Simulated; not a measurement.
# InAg (Cmmm): single point with PBE

Aim: the single point of InAg with PBE.

Everything below comes from runs of the program. Logs are shortened: lines on timing, memory, paths and dates and some standing lists are left out, and cuts for length are marked.

### Step 1. The cell of the first run

It takes space group Cmmm (No. 65, orthorhombic). The conventional cell has a = 4.851 Å, b = 4.949 Å, c = 3.465 Å, α = 90.00°, β = 90.00°, γ = 90.00°. In (site symmetry mmm) is surrounded by 8 Ag at 2.98 to 3.02 Å. Around Ag (site symmetry mmm) lie 8 In at 2.98 to 3.02 Å.

The cell comes from a database or a generator and needn't be the stable form of this composition.

### Step 2. Single point, PBE (strain = 0.02)

input.yaml reads:

```yaml
crystal:
  lattice:
    - [3.46478866, 0.0346478866, 0.0]
    - [0.0346478866, 3.46478866, 0.0]
    - [0.0, 0.0, 3.46478866]
  atoms:
    - { symbol: In, position: [0.5, 0.5, 0.5] }
    - { symbol: Ag, position: [0.0, 0.0, 0.0] }
kpoints:
  mp_grid: { grid: [8, 8, 8] }
scf:
  occupations: { method: fermi_dirac, width: 0.05 }
hamiltonian:
  xc: pbe
  pseudopotentials: { kind: all_electron, lapw: { basis_error: 0.001 } }
output:
  forces: true
  stress: true
  eigenvalues: true
```

Potentials or basis: all-electron LAPW, scalar-relativistic.

The run is started by

```console
$ dft run input.yaml --threads 1 --pin off --max-ram 3072MiB --backend cpu --events-out ev --progress --plain --runs-dir out
```

Log:

```text
Warning: RAYON_NUM_THREADS=1 ignored (pool sized by the plan → 1); use --threads N
LAPW: plane waves up to 7.649 Å⁻¹, error target 1.0e-3 eV per atom; small_component_spin mean_spin; Ag in spheres of 1.492 Å, 19 of its electrons in bands, Dirac shells []; In in spheres of 1.488 Å, 21 of its electrons in bands, Dirac shells [] (how accurate: hamiltonian.pseudopotentials.lapw.basis_error, Limitations)
Engine: dft, x86_64-unknown-linux-gnu
Pseudopotentials: kind: all_electron
Pseudopotential: In, LAPW, valence charge 21, lapw/all_electron/scalar/gaussian/In, Koelling and Harmon's equation, gaussian nucleus
Pseudopotential: Ag, LAPW, valence charge 19, lapw/all_electron/scalar/gaussian/Ag, Koelling and Harmon's equation, gaussian nucleus
Functional definition: PBE
  parameter kappa = 0.804
  parameter beta = 0.06672455060314922
  exchange = pbe_x(kappa = kappa, mu = beta*pi^2/3)
  correlation = pbe_c(beta = beta)
Crystal: 2 atoms, lattice volume = 41.590 Å³
Basis set: ecut = 222.8844327343616 eV, 307 PW (Γ), exchange–correlation at level 2
Bands: 24, of which v1, the nominal top of the filled ones, is band 20 counted from 1 (19 counted from 0)
Symmetry: 8 space group operations
Space group: Cmmm (ITA 65), of the structure as read, at distance tolerance 3.5e-5 Å
k-points: 105 of 512
Non-local potential: In, projectors of the file, none
Non-local potential: Ag, projectors of the file, none
Initial density: superposition of atomic densities (chi_scale 0.1, normalization cell, long waves kept (reshape's long-wave potential 0.00 eV rms))
Initial wavefunctions: plane waves of lowest kinetic energy (no species holds an atomic orbital)
Functional: x = pbe(κ = 0.804, μ = 0.2195149727645171), c = pbe(β = 0.06672455060314922)
iter 1 solved again at ethr=3.25e-4 eV; its pass at ethr=1.00e-1 eV (dr2=1.30e-1 eV) is discarded
SCF iter   1: F=—  HF=-304702.536444 eV  |F-HF|=—  |Δ(HF+E_count)|=         —  Δρ=1.74e-2  dr2=1.31e-1  ethr=3.25e-4  ⟨swp⟩=3.0  Hψ=16696  notcnv=0
preconditioner: auto → Kerker (q_TF=auto, 2.711 Å⁻¹)  [metal: Δε(μ)=0.012 eV  Ē_g=13.328 eV  σ=0.050 eV  W_gap=0.06  n_scr=18 (ndim 8)  ℏωp=28.2 eV  f_vac=0.000  D(μ)=0.59/eV (n_scr^D=0)]
SCF iter   2: F=—  HF=-304702.304054 eV  |F-HF|=—  |Δ(HF+E_count)|=   2.32e-1  Δρ=6.11e-3  dr2=2.63e-2  ethr=3.25e-4  ⟨swp⟩=3.0  Hψ=8354  notcnv=0
SCF iter   3: F=—  HF=-304702.176519 eV  |F-HF|=—  |Δ(HF+E_count)|=   1.28e-1  Δρ=5.31e-3  dr2=1.11e-2  ethr=6.59e-5  ⟨swp⟩=3.0  Hψ=8146  notcnv=0
SCF iter   4: F=—  HF=-304702.173265 eV  |F-HF|=—  |Δ(HF+E_count)|=   3.25e-3  Δρ=2.51e-3  dr2=3.11e-3  ethr=2.77e-5  ⟨swp⟩=2.0  Hψ=7254  notcnv=0
SCF iter   5: F=—  HF=-304702.173263 eV  |F-HF|=—  |Δ(HF+E_count)|=   2.01e-6  Δρ=1.22e-3  dr2=8.33e-4  ethr=7.78e-6  ⟨swp⟩=2.0  Hψ=7252  notcnv=0
iter 6 solved again at ethr=1.73e-7 eV; its pass at ethr=2.08e-6 eV (dr2=6.94e-5 eV) is discarded
SCF iter   6: F=—  HF=-304702.173468 eV  |F-HF|=—  |Δ(HF+E_count)|=   2.05e-4  Δρ=3.62e-4  dr2=6.94e-5  ethr=1.73e-7  ⟨swp⟩=2.0  Hψ=12419  notcnv=0
SCF iter   7: F=—  HF=-304702.173470 eV  |F-HF|=—  |Δ(HF+E_count)|=   1.61e-6  Δρ=1.17e-4  dr2=3.33e-6  ethr=1.73e-7  ⟨swp⟩=2.0  Hψ=7252  notcnv=0
SCF iter   8: F=—  HF=-304702.173471 eV  |F-HF|=—  |Δ(HF+E_count)|=   1.17e-6  Δρ=1.93e-5  dr2=9.74e-8  ethr=8.32e-9  ⟨swp⟩=2.6  Hψ=7338  notcnv=0
SCF iter   9: F=-304702.173471 eV  HF=-304702.173471 eV  |F-HF|=1.40e-8  |Δ(HF+E_count)|=   1.93e-8  Δρ=3.99e-6  dr2=6.93e-9  ethr=2.44e-10  ⟨swp⟩=3.0  Hψ=7661  notcnv=0
SCF 1 converged in 9 iterations: F = -304702.173471 eV  dr2 = 6.93e-9
SCF converged after 9 iterations
Free energy (F): -304702.173471 eV
Harris-Foulkes:  -304702.173471 eV  (|F-HF|=1.40e-8)
Internal energy: -304702.168035 eV  (E = F + TS)
E sigma→0 (E₀):  -304702.170753 eV
Entropy (-TS):   -0.005436 eV (-2.718 meV/atom)
Fermi energy:    16.654896 eV
--- Per-component energies (eV) ---
  E_band       = -744.754717
  E_kinetic    = 319235.982429
  E_xc         = -8420.018072
  E_electrostatic = -615518.132392  (all electrons and nuclei)
  E_smearing   = -0.005436  (= −TS)
  E_closure    = 0.000000  (closes the sum)
  E_atoms      = -304697.010709  (free atoms, spherical and without spin; not in F)
  Σ components = -304702.173471   (vs F -304702.173471, Δ=0.00e0)
  Basis errors (estimates in eV, not in F): energy 2.6e-4 per atom: plane waves 2.5e-4 (1.3e-4 summed), levels above the bands 4.5e-26, relativity 5.9e-8, radial functions 1.2e-5, core shells 1.9e-7; eigenvalues (radial functions only) 2.4e-6; not estimated: angular momenta, meshes, grids; target (lapw.basis_error) 1.0e-3; muffin-tin radii Ag 1.492 Å, In 1.488 Å
--- Forces (eV/Å), atoms counted from 1 ---
  atom   1  In    -0.00000000    -0.00000000     0.00000000
  atom   2  Ag     0.00000000    -0.00000000     0.00000000
  max |Σ_I F_I| component: 7.10e-30 eV/Å
--- Stress (GPa, compression-positive) ---
        2.229969      -0.634534       0.000000
       -0.634534       2.229969       0.000000
        0.000000       0.000000       2.255793
  P = ⅓ Tr σ = 2.2386 GPa (22.386 kbar)
--- Band table (eV; the first three rows and the last of 105) ---
  k-point 0: bands = ["-98.9888", "-75.9172", "-57.4714", "-57.4686", "-57.4659", "-39.3926", "-39.3891", "-39.3859", "1.7584", "1.7587", "2.0030", "2.0067", "2.0106", "7.1436", "11.2048", "11.2055", "12.0163", "12.0223", "12.0300", "19.7414", "19.7955", "19.8571", "22.7783", "24.9402"]
  k-point 1: bands = ["-98.9888", "-75.9171", "-57.4714", "-57.4689", "-57.4659", "-39.3925", "-39.3904", "-39.3858", "1.7632", "1.7913", "1.9929", "2.0001", "2.0095", "7.3580", "11.2090", "11.2514", "11.9348", "11.9552", "12.0179", "18.1405", "20.0924", "20.1956", "23.4509", "24.9870"]
  k-point 2: bands = ["-98.9887", "-75.9170", "-57.4713", "-57.4697", "-57.4659", "-39.3935", "-39.3923", "-39.3856", "1.7742", "1.8706", "1.9686", "1.9747", "2.0161", "7.9939", "11.2176", "11.3291", "11.7517", "11.7860", "12.0075", "15.7565", "21.0752", "21.1476", "23.9011", "25.1190"]
  k-point 104: bands = ["-98.9886", "-75.9163", "-57.4733", "-57.4705", "-57.4677", "-39.3997", "-39.3964", "-39.3933", "1.8327", "1.8331", "1.8334", "2.1438", "2.1439", "10.7676", "10.7687", "10.7706", "12.3698", "12.3703", "15.4337", "18.8188", "18.8854", "19.0186", "19.0955", "19.2115"]
```

It took 25 s on 1 thread of Intel Xeon Platinum 8375C at 2.90GHz (Ice Lake), shared host; peak memory 0.5 GiB.

Results:

- Free energy: -304702.1735 eV
- Pressure: 2.2 GPa
- Band gap on the k mesh: none (metal or under the smearing width)
